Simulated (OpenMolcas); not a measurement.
# Fe³⁺ among point charges: CASSCF and CASPT2 levels and susceptibility, part 2 of 2

Aim: the splitting of the states of Fe³⁺ in the field of 2 point charges, its lowest levels with spin-orbit coupling and its magnetic susceptibility.

OpenMolcas 26.06; ANO-RCC-VDZP, DKH2, active space 5 electrons in 5 orbitals (3d), orbitals: per spin and parity. Surroundings: 2 point charges of -3 e arranged as a linear pair (D∞h), 1.94 Å from the ion.

## 7. CASPT2: IPEA 0.25, imaginary shift 0.1 (closed shells correlated: 3s 3p)

Contents of a.inp:

```
>>> COPY JOB001 $Project.JobIph
&CASPT2
Multistate=1 1
Frozen=2 3
IPEA=0.25
Imaginary=0.1
MaxIter=60
WThr=0.0 0.3 0.05
PrWF=0.5
NoMix
>>> COPY JOB002 $Project.JobIph
&CASPT2
Multistate=24 1 2 3 4 5 6 7 8 9 10 11 12 13 14 15 16 17 18 19 20 21 22
23 24
NoMult
Frozen=2 3
IPEA=0.25
Imaginary=0.1
MaxIter=60
WThr=0.0 0.3 0.05
PrWF=0.5
NoMix
>>> COPY JOB003 $Project.JobIph
&CASPT2
Multistate=75 1 2 3 4 5 6 7 8 9 10 11 12 13 14 15 16 17 18 19 20 21 22
23 24 25 26 27 28 29 30 31 32 33 34 35 36 37 38 39 40 41 42 43 44 45 46
47 48 49 50 51 52 53 54 55 56 57 58 59 60 61 62 63 64 65 66 67 68 69 70
71 72 73 74 75
NoMult
Frozen=2 3
IPEA=0.25
Imaginary=0.1
MaxIter=60
WThr=0.0 0.3 0.05
PrWF=0.5
NoMix
```

Log:

```text
Orbital specifications:
      -----------------------

      Symmetry species                           1   2
                                                ag  au
      Frozen orbitals                            2   3
      Inactive orbitals                          1   3
      Active orbitals                            5   0
      Secondary orbitals                         7  13
      Deleted orbitals                           0   0
      Number of basis functions                 15  19
Type of calculation                        SS-CASPT2
      Fock operator                              state-specific
      IPEA shift                                 0.25
      Real shift                                 0.00
      Imaginary shift                            0.10
      The input orbitals will be transformed to quasi-canonical
Reference energy:       -1274.4068006503
      E2 (Non-variational):      -0.2655357256
      Shift correction:          -0.0000872922
      E2 (Variational):          -0.2656230178
      Total energy:           -1274.6724236681
      Residual norm:              0.0000002628
      Reference weight:           0.95995
      Contributions to the CASPT2 correlation energy
      Active & Virtual Only:         -0.0530835507
      One Inactive Excited:          -0.1362384665
      Two Inactive Excited:          -0.0762137084
::    CASPT2 Root  1     Total energy:  -1274.67242367
Orbital specifications:
      -----------------------

      Symmetry species                           1   2
                                                ag  au
      Frozen orbitals                            2   3
      Inactive orbitals                          1   3
      Active orbitals                            5   0
      Secondary orbitals                         7  13
      Deleted orbitals                           0   0
      Number of basis functions                 15  19
Type of calculation                        SS-CASPT2
      Fock operator                              state-specific
      IPEA shift                                 0.25
      Real shift                                 0.00
      Imaginary shift                            0.10
      The input orbitals will be transformed to quasi-canonical
Reference energy:       -1274.2666759638
      E2 (Non-variational):      -0.2787566730
      Shift correction:          -0.0000904749
      E2 (Variational):          -0.2788471479
      Total energy:           -1274.5455231116
      Residual norm:              0.0000001696
      Reference weight:           0.95773
      Contributions to the CASPT2 correlation energy
      Active & Virtual Only:         -0.0592434603
      One Inactive Excited:          -0.1411299670
      Two Inactive Excited:          -0.0783832457
Reference energy:       -1274.2666759638
      E2 (Non-variational):      -0.2788073718
      Shift correction:          -0.0000905057
      E2 (Variational):          -0.2788978775
      Total energy:           -1274.5455738413
      Residual norm:              0.0000001711
      Reference weight:           0.95771
      Contributions to the CASPT2 correlation energy
      Active & Virtual Only:         -0.0592434376
      One Inactive Excited:          -0.1411807105
      Two Inactive Excited:          -0.0783832237
::    CASPT2 Root  1     Total energy:  -1274.54552311
::    CASPT2 Root  2     Total energy:  -1274.54557384
::    CASPT2 Root  3     Total energy:  -1274.54315625
::    CASPT2 Root  4     Total energy:  -1274.54315647
::    CASPT2 Root  5     Total energy:  -1274.53780947
::    CASPT2 Root  6     Total energy:  -1274.53780947
::    CASPT2 Root  7     Total energy:  -1274.51732407
::    CASPT2 Root  8     Total energy:  -1274.51732407
::    CASPT2 Root  9     Total energy:  -1274.52103427
::    CASPT2 Root 10     Total energy:  -1274.52103424
::    CASPT2 Root 11     Total energy:  -1274.51363807
::    CASPT2 Root 12     Total energy:  -1274.50621773
::    CASPT2 Root 13     Total energy:  -1274.49694225
::    CASPT2 Root 14     Total energy:  -1274.49694381
::    CASPT2 Root 15     Total energy:  -1274.48975385
::    CASPT2 Root 16     Total energy:  -1274.46031035
::    CASPT2 Root 17     Total energy:  -1274.46031036
::    CASPT2 Root 18     Total energy:  -1274.41468960
::    CASPT2 Root 19     Total energy:  -1274.38959469
::    CASPT2 Root 20     Total energy:  -1274.38959469
::    CASPT2 Root 21     Total energy:  -1274.38786025
::    CASPT2 Root 22     Total energy:  -1274.38786025
::    CASPT2 Root 23     Total energy:  -1274.36158074
::    CASPT2 Root 24     Total energy:  -1274.36157767
Orbital specifications:
      -----------------------

      Symmetry species                           1   2
                                                ag  au
      Frozen orbitals                            2   3
      Inactive orbitals                          1   3
      Active orbitals                            5   0
      Secondary orbitals                         7  13
      Deleted orbitals                           0   0
      Number of basis functions                 15  19
Type of calculation                        SS-CASPT2
      Fock operator                              state-specific
      IPEA shift                                 0.25
      Real shift                                 0.00
      Imaginary shift                            0.10
      The input orbitals will be transformed to quasi-canonical
Reference energy:       -1274.1849342821
      E2 (Non-variational):      -0.2810093979
      Shift correction:          -0.0000996433
      E2 (Variational):          -0.2811090412
      Total energy:           -1274.4660433233
      Residual norm:              0.0000001964
      Reference weight:           0.95660
      Contributions to the CASPT2 correlation energy
      Active & Virtual Only:         -0.0579952253
      One Inactive Excited:          -0.1495267760
      Two Inactive Excited:          -0.0734873966
Reference energy:       -1274.1849342821
      E2 (Non-variational):      -0.2810130539
      Shift correction:          -0.0000999430
      E2 (Variational):          -0.2811129970
      Total energy:           -1274.4660472791
      Residual norm:              0.0000001984
      Reference weight:           0.95658
      Contributions to the CASPT2 correlation energy
      Active & Virtual Only:         -0.0580031783
      One Inactive Excited:          -0.1495256675
      Two Inactive Excited:          -0.0734842081
::    CASPT2 Root  1     Total energy:  -1274.46604332
::    CASPT2 Root  2     Total energy:  -1274.46604728
::    CASPT2 Root  3     Total energy:  -1274.46668983
::    CASPT2 Root  4     Total energy:  -1274.46524911
::    CASPT2 Root  5     Total energy:  -1274.46524912
::    CASPT2 Root  6     Total energy:  -1274.46208069
::    CASPT2 Root  7     Total energy:  -1274.46208065
::    CASPT2 Root  8     Total energy:  -1274.46071615
::    CASPT2 Root  9     Total energy:  -1274.46077138
::    CASPT2 Root 10     Total energy:  -1274.45103300
::    CASPT2 Root 11     Total energy:  -1274.45103299
::    CASPT2 Root 12     Total energy:  -1274.44752295
::    CASPT2 Root 13     Total energy:  -1274.44752295
::    CASPT2 Root 14     Total energy:  -1274.45503101
::    CASPT2 Root 15     Total energy:  -1274.45506212
::    CASPT2 Root 16     Total energy:  -1274.45777781
::    CASPT2 Root 17     Total energy:  -1274.45777781
::    CASPT2 Root 18     Total energy:  -1274.45621656
::    CASPT2 Root 19     Total energy:  -1274.45217271
::    CASPT2 Root 20     Total energy:  -1274.45217309
::    CASPT2 Root 21     Total energy:  -1274.45072783
::    CASPT2 Root 22     Total energy:  -1274.44468518
::    CASPT2 Root 23     Total energy:  -1274.44474107
::    CASPT2 Root 24     Total energy:  -1274.43862939
::    CASPT2 Root 25     Total energy:  -1274.43862940
::    CASPT2 Root 26     Total energy:  -1274.43022360
::    CASPT2 Root 27     Total energy:  -1274.43022442
::    CASPT2 Root 28     Total energy:  -1274.43027659
::    CASPT2 Root 29     Total energy:  -1274.43023991
::    CASPT2 Root 30     Total energy:  -1274.42635137
```

Time for this run: 6.8 s (1 thread, shared host).

SS-CASPT2: lowest energy less the reference's lowest, -0.2656 hartree; reference weights 0.942 to 0.960.

States without spin-orbit coupling:

| state | degeneracy | E (cm-1) | free-ion L (%) |
| --- | --- | --- | --- |
| 6Sigma | 1 | 0 | S (100) |
| 4Delta | 2 | 27846 | G (65) |
| 4Phi | 2 | 28371 | G (85) |
| 4Pi | 2 | 29544 | D (39) |
| 4Gamma | 2 | 33226 | G (100) |
| 4Pi | 2 | 34040 | G (77) |
| 4Sigma | 1 | 34849 | G (100) |
| 4Sigma | 1 | 36478 | P (100) |
| 4Delta | 2 | 38514 | D (66) |
| 4Sigma | 1 | 40091 | D (100) |
| 2Sigma | 1 | 45153 | I (87) |
| 2Gamma | 2 | 45295 | I (65) |
| 2Pi | 2 | 45470 | I (86) |
| 2Phi | 2 | 46165 | I (79) |
| 2Delta | 2 | 46458 | I (92) |
| 4Pi | 2 | 46553 | P (48) |
| 2Pi | 2 | 47109 | F (49) |
| 2Sigma | 1 | 47452 | F (73) |
| 2Delta | 2 | 47709 | D (30) |
| 2Phi | 2 | 48339 | F (83) |
| 2H | 2 | 48590 | I (89) |
| 2Sigma | 1 | 48657 | D (65) |
| 2I | 2 | 49360 | I (100) |
| 2Delta | 2 | 49977 | D (36) |

With spin-orbit coupling:

```json
{"E (cm-1)": "0", "Degeneracy": "2", "2S+1": "6", "g": "0.00 0.00 10.01"}
{"E (cm-1)": "1", "Degeneracy": "2", "2S+1": "6", "g": "0.00 0.00 6.01"}
{"E (cm-1)": "1", "Degeneracy": "2", "2S+1": "6", "g": "2.00 6.01 6.01"}
{"E (cm-1)": "27450", "Degeneracy": "2", "2S+1": "4", "g": "0.00 0.00 9.90"}
{"E (cm-1)": "27590", "Degeneracy": "2", "2S+1": "4", "g": "0.00 0.00 5.94"}
{"E (cm-1)": "27820", "Degeneracy": "2", "2S+1": "4", "g": "0.00 0.00 1.92"}
{"E (cm-1)": "28140", "Degeneracy": "2", "2S+1": "4", "g": "0.01 0.01 1.95"}
{"E (cm-1)": "28220", "Degeneracy": "2", "2S+1": "4", "g": "0.00 0.00 12.00"}
{"E (cm-1)": "28360", "Degeneracy": "2", "2S+1": "4", "g": "0.00 0.00 8.11"}
{"E (cm-1)": "28480", "Degeneracy": "2", "2S+1": "4", "g": "0.00 0.00 4.19"}
{"E (cm-1)": "28580", "Degeneracy": "2", "2S+1": "4", "g": "0.00 0.00 0.18"}
{"E (cm-1)": "29000", "Degeneracy": "2", "2S+1": "4", "g": "0.00 0.00 7.87"}
{"E (cm-1)": "29420", "Degeneracy": "2", "2S+1": "4", "g": "0.00 0.00 3.90"}
{"E (cm-1)": "29790", "Degeneracy": "2", "2S+1": "4", "g": "0.05 0.13 0.13"}
{"E (cm-1)": "30140", "Degeneracy": "2", "2S+1": "4", "g": "0.25 0.25 4.00"}
{"E (cm-1)": "33210", "Degeneracy": "2", "2S+1": "4", "g": "0.00 0.00 2.00"}
{"E (cm-1)": "33230", "Degeneracy": "2", "2S+1": "4", "g": "0.00 0.00 14.00"}
{"E (cm-1)": "33240", "Degeneracy": "2", "2S+1": "4", "g": "0.00 0.00 6.00"}
{"E (cm-1)": "33250", "Degeneracy": "2", "2S+1": "4", "g": "0.00 0.00 10.00"}
{"E (cm-1)": "33890", "Degeneracy": "2", "2S+1": "4", "g": "0.00 0.00 8.00"}
{"E (cm-1)": "33960", "Degeneracy": "2", "2S+1": "4", "g": "0.00 0.00 3.99"}
{"E (cm-1)": "34060", "Degeneracy": "2", "2S+1": "4", "g": "0.00 0.60 0.60"}
{"E (cm-1)": "34190", "Degeneracy": "2", "2S+1": "4", "g": "0.26 0.26 3.99"}
{"E (cm-1)": "34840", "Degeneracy": "2", "2S+1": "4", "g": "2.00 3.67 3.67"}
```

Powder χT (cm³ K/mol): 4.34 at 2 K, 4.38 at 5 K, 4.38 at 10 K, 4.38 at 20 K, 4.39 at 50 K, 4.39 at 100 K, 4.39 at 150 K, 4.39 at 200 K, 4.39 at 250 K, 4.39 at 300 K.

## 8. The methods side by side

A. CASSCF
B. SS-CASPT2, IPEA 0.25, imaginary shift 0.1 (closed shells correlated: 3s 3p)

| method | ground state | first gap with spin-orbit (cm-1) | χT at 300 K |
| --- | --- | --- | --- |
| A | 6Sigma | 1.2 | 4.39 |
| B | 6Sigma | 0.9 | 4.39 |

## 9. Results

The summary covers parts 1 to 2.

| quantity | value |
| --- | --- |
| method | SS-CASPT2, IPEA 0.25, imaginary shift 0.1 (closed shells correlated: 3s 3p) |
| spin-free ground state | 6Sigma, 1-fold in its orbital part |
| lowest level | 2-fold, g = 0.00, 0.00, 10.01 |
| next level | 0.9 cm⁻¹ |
| χT at 300 K | 4.39 cm³ K/mol |
| effective moment at 300 K | 5.92 μB |

Cost by method:

| method | time of its own steps | time with the reference |
| --- | --- | --- |
| A. CASSCF | 38 s | 38 s |
| B. SS-CASPT2, IPEA 0.25, imaginary shift 0.1, +3s 3p | 6.8 s | 45 s |

Times are of one thread on a shared host.

In words: The spin-free ground state (6Sigma) comes to 100 % from free-ion S terms and keeps the highest spin of the shell. χT at 300 K is 4.39, against 4.39 cm³ K/mol for the spin alone, as a half-filled shell (L = 0) has no orbital moment. An active space of the d shell alone favours high spin; real ions in strong fields can be low spin. CASPT2 does not keep the components of a term degenerate, and the means are used. The field of point charges can differ much from that of real complexes. With metal d orbitals alone active, the gaps between spin states are rough; where two lie within a few thousand cm-1, their order is open. This is an electrostatic model: the charges have no orbitals.

Of two timed runs behind this, the shorter needed 6.8 s of wall time and the longer 38 s, on one thread (processor not recorded). Launch command: `OMP_NUM_THREADS=1 MOLCAS_MEM=1689 MOLCAS_PROJECT=a pymolcas a.inp > a.log`.
